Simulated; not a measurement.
**TaN: In on a Ta site**

Aim: put In on a Ta site into a supercell of TaN, relax it, and see where its spin, its levels and any extra charge sit.

Program: an electronic-structure code. Level of theory: DFT PBE, scalar-relativistic, plane waves, PAW. These are calculated values, not measurements.

### 1 The starting structure

Symmetry: P-62m, No. 189, hexagonal system. The conventional cell has a = 5.196 Å, b = 5.196 Å, c = 2.911 Å, α = 90.00°, β = 90.00°, γ = 120.00°. Ta (site symmetry -6) has 6 N at 2.16 Å as nearest neighbours. Ta (site symmetry -62m) has 3 N at 2.04 Å as nearest neighbours. Around N (site symmetry m2m) lie 5 Ta at 2.04 to 2.16 Å.

Coordinates:

```
CELL_PARAMETERS angstrom
7.79400 4.49987 0.00000
-7.79400 4.49987 0.00000
0.00000 0.00000 8.73300
ATOMIC_POSITIONS crystal
Ta 0.33333 0.33333 0.16667
Ta 0.33333 0.33333 0.50000
Ta 0.33333 0.33333 0.83333
Ta 0.66667 0.00000 0.16667
Ta 0.66667 0.00000 0.50000
Ta 0.66667 0.00000 0.83333
Ta 0.00000 0.66667 0.16667
Ta 0.00000 0.66667 0.50000
Ta 0.00000 0.66667 0.83333
Ta 0.33333 0.00000 0.16667
Ta 0.33333 0.00000 0.50000
Ta 0.33333 0.00000 0.83333
Ta 0.66667 0.66667 0.16667
Ta 0.66667 0.66667 0.50000
Ta 0.66667 0.66667 0.83333
Ta 0.00000 0.33333 0.16667
Ta 0.00000 0.33333 0.50000
Ta 0.00000 0.33333 0.83333
Ta 0.00000 0.00000 0.00000
Ta 0.00000 0.00000 0.33333
Ta 0.00000 0.00000 0.66667
Ta 0.33333 0.66667 0.00000
Ta 0.33333 0.66667 0.33333
Ta 0.33333 0.66667 0.66667
Ta 0.66667 0.33333 0.00000
Ta 0.66667 0.33333 0.33333
Ta 0.66667 0.33333 0.66667
N 0.13095 0.86905 0.00000
N 0.13095 0.86905 0.33333
N 0.13095 0.86905 0.66667
N 0.46428 0.53572 0.00000
N 0.46428 0.53572 0.33333
N 0.46428 0.53572 0.66667
N 0.79762 0.20238 0.00000
N 0.79762 0.20238 0.33333
N 0.79762 0.20238 0.66667
N 0.40477 0.20238 0.00000
N 0.40477 0.20238 0.33333
N 0.40477 0.20238 0.66667
N 0.73810 0.86905 0.00000
N 0.73810 0.86905 0.33333
N 0.73810 0.86905 0.66667
N 0.07143 0.53572 0.00000
N 0.07143 0.53572 0.33333
N 0.07143 0.53572 0.66667
N 0.13095 0.26190 0.00000
N 0.13095 0.26190 0.33333
N 0.13095 0.26190 0.66667
N 0.46428 0.92857 0.00000
N 0.46428 0.92857 0.33333
N 0.46428 0.92857 0.66667
N 0.79762 0.59523 0.00000
N 0.79762 0.59523 0.33333
N 0.79762 0.59523 0.66667
```

The runs take a perfect supercell of 54 atoms; the defect goes to fractional position (0.333, 0.333, 0.167).

### 2 The perfect supercell

The input, input.yaml:

```yaml
crystal:
  lattice:
    - [7.794, 4.499868, 0.0]
    - [-7.794, 4.499868, 0.0]
    - [0.0, 0.0, 8.733]
  atoms:
    - { symbol: Ta, position: [0.333333, 0.333333, 0.166667] }
    - { symbol: Ta, position: [0.333333, 0.333333, 0.5] }
    - { symbol: Ta, position: [0.333333, 0.333333, 0.833333] }
    - { symbol: Ta, position: [0.666667, 0.0, 0.166667] }
    - { symbol: Ta, position: [0.666667, 0.0, 0.5] }
    - { symbol: Ta, position: [0.666667, 0.0, 0.833333] }
    - { symbol: Ta, position: [0.0, 0.666667, 0.166667] }
    - { symbol: Ta, position: [0.0, 0.666667, 0.5] }
    - { symbol: Ta, position: [0.0, 0.666667, 0.833333] }
    - { symbol: Ta, position: [0.333333, 1.0, 0.166667] }
    - { symbol: Ta, position: [0.333333, 1.0, 0.5] }
    - { symbol: Ta, position: [0.333333, 1.0, 0.833333] }
    - { symbol: Ta, position: [0.666667, 0.666667, 0.166667] }
    - { symbol: Ta, position: [0.666667, 0.666667, 0.5] }
    - { symbol: Ta, position: [0.666667, 0.666667, 0.833333] }
    - { symbol: Ta, position: [0.0, 0.333333, 0.166667] }
    - { symbol: Ta, position: [0.0, 0.333333, 0.5] }
    - { symbol: Ta, position: [0.0, 0.333333, 0.833333] }
    - { symbol: Ta, position: [0.0, 0.0, 0.0] }
    - { symbol: Ta, position: [0.0, 0.0, 0.333333] }
    - { symbol: Ta, position: [0.0, 0.0, 0.666667] }
    - { symbol: Ta, position: [0.333333, 0.666667, 0.0] }
    - { symbol: Ta, position: [0.333333, 0.666667, 0.333333] }
    - { symbol: Ta, position: [0.333333, 0.666667, 0.666667] }
    - { symbol: Ta, position: [0.666667, 0.333333, 0.0] }
    - { symbol: Ta, position: [0.666667, 0.333333, 0.333333] }
    - { symbol: Ta, position: [0.666667, 0.333333, 0.666667] }
    - { symbol: "N", position: [0.13095, 0.86905, 0.0] }
    - { symbol: "N", position: [0.13095, 0.86905, 0.333333] }
    - { symbol: "N", position: [0.13095, 0.86905, 0.666667] }
    - { symbol: "N", position: [0.464283, 0.535717, 0.0] }
    - { symbol: "N", position: [0.464283, 0.535717, 0.333333] }
    - { symbol: "N", position: [0.464283, 0.535717, 0.666667] }
    - { symbol: "N", position: [0.797617, 0.202383, 0.0] }
    - { symbol: "N", position: [0.797617, 0.202383, 0.333333] }
    - { symbol: "N", position: [0.797617, 0.202383, 0.666667] }
    - { symbol: "N", position: [0.404767, 0.202383, 0.0] }
    - { symbol: "N", position: [0.404767, 0.202383, 0.333333] }
    - { symbol: "N", position: [0.404767, 0.202383, 0.666667] }
    - { symbol: "N", position: [0.7381, 0.86905, 0.0] }
    - { symbol: "N", position: [0.7381, 0.86905, 0.333333] }
    - { symbol: "N", position: [0.7381, 0.86905, 0.666667] }
    - { symbol: "N", position: [0.071433, 0.535717, 0.0] }
    - { symbol: "N", position: [0.071433, 0.535717, 0.333333] }
    - { symbol: "N", position: [0.071433, 0.535717, 0.666667] }
    - { symbol: "N", position: [0.13095, 0.2619, 0.0] }
    - { symbol: "N", position: [0.13095, 0.2619, 0.333333] }
    - { symbol: "N", position: [0.13095, 0.2619, 0.666667] }
    - { symbol: "N", position: [0.464283, 0.928567, 0.0] }
    - { symbol: "N", position: [0.464283, 0.928567, 0.333333] }
    - { symbol: "N", position: [0.464283, 0.928567, 0.666667] }
    - { symbol: "N", position: [0.797617, 0.595233, 0.0] }
    - { symbol: "N", position: [0.797617, 0.595233, 0.333333] }
    - { symbol: "N", position: [0.797617, 0.595233, 0.666667] }
basis:
  ecutwfc: 420
  fft_grid_basis: typed
kpoints:
  mp_grid: { grid: [3, 3, 2] }
hamiltonian:
  xc: pbe
  pseudopotentials: { kind: paw }
scf:
  occupations: { method: gaussian, width: 0.05 }
output:
  forces: true
  stress: false
  eigenvalues: true
  bader: false
  write_density: true
  volumetric_format: npy
```

Command:

```console
dft run input.yaml --threads 8 --pin off --max-ram 16384MiB --backend cpu --events-out ev --progress --plain --runs-dir out
```

What it wrote (excerpt; [...] marks lines left out):

```text
Warning: the atoms were moved onto the symmetric positions of the space group found under crystal.symmetry.tolerance 1.0e-5 (fractional; no operation is sought that the atoms, as they stand in a round, miss by more than twice it, and no atom is moved by as much as it), and the run uses [...]
Warning: RAYON_NUM_THREADS=8 ignored (pool sized by the plan → 8); use --threads N
[...]
Pseudopotentials: kind: paw
Pseudopotential: Ta, paw, valence charge 13, recommended cutoff 420 eV (normal), Ta.paw
Pseudopotential: N, paw, valence charge 5, recommended cutoff 420 eV (normal), N.paw
Functional definition: PBE
[...]
Crystal: 54 atoms, lattice volume = 612.567 Å³
Basis set: ecut = 420 eV, 11897 PW (Γ), exchange–correlation on 128×128×120 points (8 copies of the dense FFT grid, shifted against one another)
[...]
SCF iter   7: F=-278601.659104 eV  HF=-278601.659104 eV  |F-HF|=5.24e-10  |Δ(HF+E_count)|=   1.53e-8  Δρ=6.92e-7  dr2=1.83e-9  ethr=2.06e-11  ⟨swp⟩=10.7  Hψ=6602  notcnv=0
[...]
SCF converged after 7 iterations
Free energy (F): -278601.659104 eV
[...]
E sigma→0 (E₀):  -278601.644134 eV
Entropy (-TS):   -0.029940 eV (-0.554 meV/atom)
Fermi energy:    19.626957 eV
[...]
--- Forces (eV/Å), atoms counted from 1 ---
  atom   1  Ta     0.00000000     0.00000000    -0.00000000
  atom   2  Ta     0.00000000    -0.00000000    -0.00000000
  atom   3  Ta     0.00000000    -0.00000000     0.00000000
  atom   4  Ta     0.00000000    -0.00000000     0.00000000
  atom   5  Ta     0.00000000    -0.00000000     0.00000000
  atom   6  Ta     0.00000000    -0.00000000     0.00000000
  atom   7  Ta     0.00000000    -0.00000000     0.00000000
  atom   8  Ta     0.00000000    -0.00000000    -0.00000000
[...]
--- Band table (eV; the first three rows and the last of 6) ---
[...]
```

Wall time 18 s (8 threads of Arm Neoverse V2, shared host); peak memory 4.5 GiB.

### 3 Relaxing the defect cell


Edit input.yaml of step 2 so:

```diff
@@ -6,5 +6,5 @@
   atoms:
-    - { symbol: Ta, position: [0.333333, 0.333333, 0.166667] }
-    - { symbol: Ta, position: [0.333333, 0.333333, 0.5] }
-    - { symbol: Ta, position: [0.333333, 0.333333, 0.833333] }
+    - { symbol: In, position: [0.3354954533, 0.3381884087, 0.1728571186], spin: 0.5 }
+    - { symbol: Ta, position: [0.3328786505, 0.3345684427, 0.4976502305] }
+    - { symbol: Ta, position: [0.3391565468, 0.3336748676, 0.8319025528] }
     - { symbol: Ta, position: [0.666667, 0.0, 0.166667] }
@@ -15,9 +15,9 @@
     - { symbol: Ta, position: [0.0, 0.666667, 0.833333] }
-    - { symbol: Ta, position: [0.333333, 1.0, 0.166667] }
+    - { symbol: Ta, position: [0.3317718017, 0.9995145725, 0.1605221192] }
     - { symbol: Ta, position: [0.333333, 1.0, 0.5] }
     - { symbol: Ta, position: [0.333333, 1.0, 0.833333] }
-    - { symbol: Ta, position: [0.666667, 0.666667, 0.166667] }
+    - { symbol: Ta, position: [0.6665462684, 0.6677997338, 0.1639610239] }
     - { symbol: Ta, position: [0.666667, 0.666667, 0.5] }
     - { symbol: Ta, position: [0.666667, 0.666667, 0.833333] }
-    - { symbol: Ta, position: [0.0, 0.333333, 0.166667] }
+    - { symbol: Ta, position: [0.0005553248, 0.3339180216, 0.1708544465] }
     - { symbol: Ta, position: [0.0, 0.333333, 0.5] }
@@ -36,4 +36,4 @@
     - { symbol: "N", position: [0.13095, 0.86905, 0.666667] }
-    - { symbol: "N", position: [0.464283, 0.535717, 0.0] }
-    - { symbol: "N", position: [0.464283, 0.535717, 0.333333] }
+    - { symbol: "N", position: [0.4631774468, 0.5330010187, -0.0016863115], spin: 0.5 }
+    - { symbol: "N", position: [0.4582171364, 0.5356728271, 0.3286634192], spin: 0.5 }
     - { symbol: "N", position: [0.464283, 0.535717, 0.666667] }
@@ -42,4 +42,4 @@
     - { symbol: "N", position: [0.797617, 0.202383, 0.666667] }
-    - { symbol: "N", position: [0.404767, 0.202383, 0.0] }
-    - { symbol: "N", position: [0.404767, 0.202383, 0.333333] }
+    - { symbol: "N", position: [0.4045072293, 0.2023505988, 0.0010714061], spin: 0.5 }
+    - { symbol: "N", position: [0.4124429585, 0.2025769081, 0.3323983349], spin: 0.5 }
     - { symbol: "N", position: [0.404767, 0.202383, 0.666667] }
@@ -51,4 +51,4 @@
     - { symbol: "N", position: [0.071433, 0.535717, 0.666667] }
-    - { symbol: "N", position: [0.13095, 0.2619, 0.0] }
-    - { symbol: "N", position: [0.13095, 0.2619, 0.333333] }
+    - { symbol: "N", position: [0.1259584722, 0.2565484403, -0.0014467975], spin: 0.5 }
+    - { symbol: "N", position: [0.1359314213, 0.2673090478, 0.3332087969], spin: 0.5 }
     - { symbol: "N", position: [0.13095, 0.2619, 0.666667] }
@@ -60,2 +60,4 @@
     - { symbol: "N", position: [0.797617, 0.595233, 0.666667] }
+magnetization:
+  spin_polarized: true
 basis:
@@ -73,5 +75,10 @@
   stress: false
-  eigenvalues: true
+  eigenvalues: false
   bader: false
-  write_density: true
+  write_density: false
   volumetric_format: npy
+  populations: true
+relax:
+  adjacent_minimum: "off"
+  max_steps: 30
+  f_tol: 0.05
```

Command:

```console
dft run input.yaml --threads 8 --pin off --max-ram 16384MiB --backend cpu --events-out ev --progress --plain --runs-dir out
```

What it wrote:

```text
settings of this run that can trade accuracy for cost: output.eigenvalues: false. Do not mix this run's numbers with those of runs without the same settings; the input reference describes each key
Warning: RAYON_NUM_THREADS=8 ignored (pool sized by the plan → 8); use --threads N
Engine: dft, aarch64-unknown-linux-gnu
[... 1 set-up line as earlier in the session ...]
Pseudopotential: In, paw, valence charge 13, recommended cutoff 420 eV (normal), In.paw
[... 3 set-up lines as earlier in the session ...]
  parameter kappa = 0.804
  parameter beta = 0.06672455060314922
  exchange = pbe_x(kappa = kappa, mu = beta*pi^2/3)
  correlation = pbe_c(beta = beta)
Crystal: 54 atoms, lattice volume = 612.567 Å³
Basis set: ecut = 420 eV, 11897 PW (Γ), exchange–correlation on 128×128×120 points (8 copies of the dense FFT grid, shifted against one another)
Bands: 299, of which v1, the nominal top of the filled ones, is band 243 counted from 1 (242 counted from 0)
Symmetry: 1 space group operations
Space group: P1 (ITA 1), of the structure as read, at distance tolerance 8.5e-5 Å
Magnetic group: BNS 1.1 (UNI 1), of the structure as read, at distance tolerance 8.5e-5 Å
k-points: 10 of 18 (time reversal used)
Non-local potential: In, projectors of the file, l = 0: 2, l = 1: 2, l = 2: 2, l = 3: 2
Non-local potential: Ta, projectors of the file, l = 0: 3, l = 1: 2, l = 2: 2, l = 3: 1
Non-local potential: N, projectors of the file, l = 0: 2, l = 1: 2, l = 2: 1
PAW form: soft (Blöchl's): semilocal exchange-correlation on the pseudo side does not see the compensation charge
PAW one-centre angular grid: In, 590 points (default); XC on 64 Gauss nodes
PAW one-centre angular grid: Ta, 590 points (default); XC on 64 Gauss nodes
PAW one-centre angular grid: N, 110 points (default); XC on 64 Gauss nodes
Initial density: superposition of atomic densities (chi_scale 0.1, normalization cell, long waves kept (reshape's long-wave potential 0.09 eV rms))
Starting moments: Σ|m| = 3.5 μB on 7 of 54 sites
Initial wavefunctions: pseudopotential atomic-orbital guess
Functional: x = pbe(κ = 0.804, μ = 0.2195149727645171), c = pbe(β = 0.06672455060314922)
SCF iter   1: F=—  HF=-274241.433731 eV  |F-HF|=—  |Δ(HF+E_count)|=         —  Δρ=3.64e-2 (↑3.64e-2 ↓3.51e-2)  dr2=4.83e1  dr2_m=5.03e-1  M=0.208 μB ∫|m|=1.004 μB  β_m=0.30  ethr=3.10e-3  ⟨swp⟩=6.0  Hψ=22719  notcnv=0  defer=81
Mixer restart at iter 1: flushing history
preconditioner: auto → Kerker (q_TF=auto, 2.625 Å⁻¹)  [metal: Δε(μ)=0.023 eV  Ē_g=9.977 eV  σ=0.050 eV  W_gap=0.24  n_scr=198 (ndim 8)  ℏωp=25.0 eV  f_vac=0.000  D(μ)=7.26/eV (n_scr^D=28)]
spin=Collinear: Kerker preconditioning applied to the charge; magnetization (m = ρ↑ − ρ↓) channel mixes plain (no charge-response kernel on spin).
SCF iter   2: F=—  HF=-274245.683085 eV  |F-HF|=—  |Δ(HF+E_count)|=    4.25e0  Δρ=2.37e-2 (↑2.30e-2 ↓2.37e-2)  dr2=1.74e1  dr2_m=3.08e-1  M=0.238 μB ∫|m|=0.726 μB  β_m=0.51  ethr=3.10e-3  ⟨swp⟩=2.1  Hψ=8871  notcnv=0  defer=963
SCF iter   3: F=—  HF=-274259.844995 eV  |F-HF|=—  |Δ(HF+E_count)|=    1.42e1  Δρ=1.00e-2 (↑8.42e-3 ↓1.00e-2)  dr2=1.49e0  dr2_m=4.50e-2  M=0.053 μB ∫|m|=0.296 μB  β_m=0.71  ethr=3.10e-3  ⟨swp⟩=2.5  Hψ=8486  notcnv=0  defer=994
SCF iter   4: F=—  HF=-274261.349521 eV  |F-HF|=—  |Δ(HF+E_count)|=    1.50e0  Δρ=2.16e-3 (↑2.16e-3 ↓1.92e-3)  dr2=8.56e-2  dr2_m=6.57e-4  M=-0.003 μB ∫|m|=0.066 μB  β_m=0.86  ethr=3.06e-4  ⟨swp⟩=2.9  Hψ=9826  notcnv=0  defer=988
SCF iter   5: F=—  HF=-274261.405668 eV  |F-HF|=—  |Δ(HF+E_count)|=         —  Δρ=4.75e-4 (↑4.64e-4 ↓4.75e-4)  dr2=7.24e-3  dr2_m=2.18e-5  M=0.001 μB ∫|m|=0.016 μB  β_m=0.86  ethr=1.76e-5  ⟨swp⟩=2.0  Hψ=8673  notcnv=0  defer=988
Mixer restart at iter 5: flushing history
[... 122 lines left out ...]
    - { symbol: Ta, position: [0.6671641688319675, 0.3336004526257056, 0.6665346432007836] }
    - { symbol: N, position: [0.13105233515719839, 0.8689663936752356, 2.7896889321289555e-5] }
    - { symbol: N, position: [0.13098329663368313, 0.8691386273148537, 0.33282434811514416] }
    - { symbol: N, position: [0.13082088081613108, 0.8685758675391216, 0.6665405216577525] }
    - { symbol: N, position: [0.46867022874536435, 0.5414637184393312, -0.007827447196204606] }
    - { symbol: N, position: [0.4685620468335925, 0.5417625873203924, 0.34071023622728436] }
    - { symbol: N, position: [0.4650907558107991, 0.5371733201596577, 0.666550206732654] }
    - { symbol: N, position: [0.7975837474630911, 0.20211243837408838, -0.000730150258520955] }
    - { symbol: N, position: [0.7974961369791544, 0.20222715663318364, 0.33363829953215546] }
    - { symbol: N, position: [0.7967389993655558, 0.20196327854156132, 0.6665215349504565] }
    - { symbol: N, position: [0.40639797624079677, 0.19829282087760036, -0.007666182472511517] }
    - { symbol: N, position: [0.4064176183706314, 0.19833223735571504, 0.3407944740302503] }
    - { symbol: N, position: [0.40558106442873476, 0.20185877777412342, 0.6664483732290614] }
    - { symbol: N, position: [0.7380484424064155, 0.8690692582515911, -0.0006894690145311167] }
    - { symbol: N, position: [0.7380740353875426, 0.8693184419802824, 0.33365536234452825] }
    - { symbol: N, position: [0.7386127591163026, 0.8699870918313198, 0.6666207026194693] }
    - { symbol: N, position: [0.07153773177076936, 0.5358326750477836, 5.4228729759066344e-5] }
    - { symbol: N, position: [0.0714732081116092, 0.5359829958186793, 0.3328094813873901] }
    - { symbol: N, position: [0.07132813792180642, 0.5361788415118789, 0.6664625582989538] }
    - { symbol: N, position: [0.12507944544056362, 0.2601955836340829, -0.007956156877183257] }
    - { symbol: N, position: [0.12529861811080412, 0.26057791129086616, 0.3407473328605947] }
    - { symbol: N, position: [0.12966606624609228, 0.2612973552610454, 0.6663312839553143] }
    - { symbol: N, position: [0.46468065971616546, 0.9287483982264004, -0.0006366792219222209] }
    - { symbol: N, position: [0.46476890110371016, 0.9288884176768581, 0.3337244703082602] }
    - { symbol: N, position: [0.46492672263905516, 0.9282369579699536, 0.6664553810048508] }
    - { symbol: N, position: [0.7980030318887156, 0.5953769475659131, 3.65640979551291e-5] }
    - { symbol: N, position: [0.797949895722676, 0.5954685259840213, 0.3329474859516785] }
    - { symbol: N, position: [0.7983831440085262, 0.5955266502039119, 0.666443668290801] }
--- Löwdin populations: 54 sites ---
  site symbol       q [e]    m [muB]
     0     In     12.3762     0.0000
     1     Ta     12.1090    -0.0000
     2     Ta     12.1091    -0.0000
     3     Ta     12.1514    -0.0000
     4     Ta     12.1504    -0.0000
     5     Ta     12.1503    -0.0000
     6     Ta     12.1345     0.0000
     7     Ta     12.1496     0.0000
     8     Ta     12.1496     0.0000
     9     Ta     12.1256    -0.0000
    10     Ta     12.1308    -0.0000
    11     Ta     12.1311     0.0000
    12     Ta     12.1258    -0.0000
    13     Ta     12.1312    -0.0000
    14     Ta     12.1306    -0.0000
    15     Ta     12.1260     0.0000
    16     Ta     12.1311    -0.0000
    17     Ta     12.1308    -0.0000
    18     Ta     12.3571     0.0000
    19     Ta     12.3573    -0.0000
    20     Ta     12.3834     0.0000
    21     Ta     12.3572     0.0000
    22     Ta     12.3570    -0.0000
    23     Ta     12.3833     0.0000
    24     Ta     12.3572     0.0000
    25     Ta     12.3571    -0.0000
    26     Ta     12.3832     0.0000
    27      N      5.6810    -0.0000
    28      N      5.6811     0.0000
    29      N      5.6857    -0.0000
    30      N      5.7142     0.0000
    31      N      5.7140     0.0000
    32      N      5.6775     0.0000
    33      N      5.6798     0.0000
    34      N      5.6797     0.0000
    35      N      5.6789     0.0000
    36      N      5.7140    -0.0000
    37      N      5.7140     0.0000
    38      N      5.6774     0.0000
    39      N      5.6799     0.0000
    40      N      5.6797     0.0000
    41      N      5.6789     0.0000
    42      N      5.6811    -0.0000
    43      N      5.6811    -0.0000
    44      N      5.6857    -0.0000
    45      N      5.7137     0.0000
    46      N      5.7139     0.0000
    47      N      5.6774     0.0000
    48      N      5.6798     0.0000
    49      N      5.6799     0.0000
    50      N      5.6789     0.0000
    51      N      5.6812    -0.0000
    52      N      5.6811     0.0000
    53      N      5.6856     0.0000
  spilling = 0.005121 (of n_electrons = 486.000000)
settings of this run that can trade accuracy for cost: output.eigenvalues: false. Do not mix this run's numbers with those of runs without the same settings; the input reference describes each key
```

It took 5.3 min on 8 threads of Arm Neoverse V2, shared host; peak memory 7.2 GiB.

| step | energy from step 1 (eV) | largest force component (eV/Å) |
| --- | --- | --- |
| 1 | 0.000 | 2.237 |
| 2 | -0.639 | 0.632 |
| 3 | -0.754 | 0.042 |
| 4 | -0.754 | 0.042 |

(Continued in part 2 of 3.)
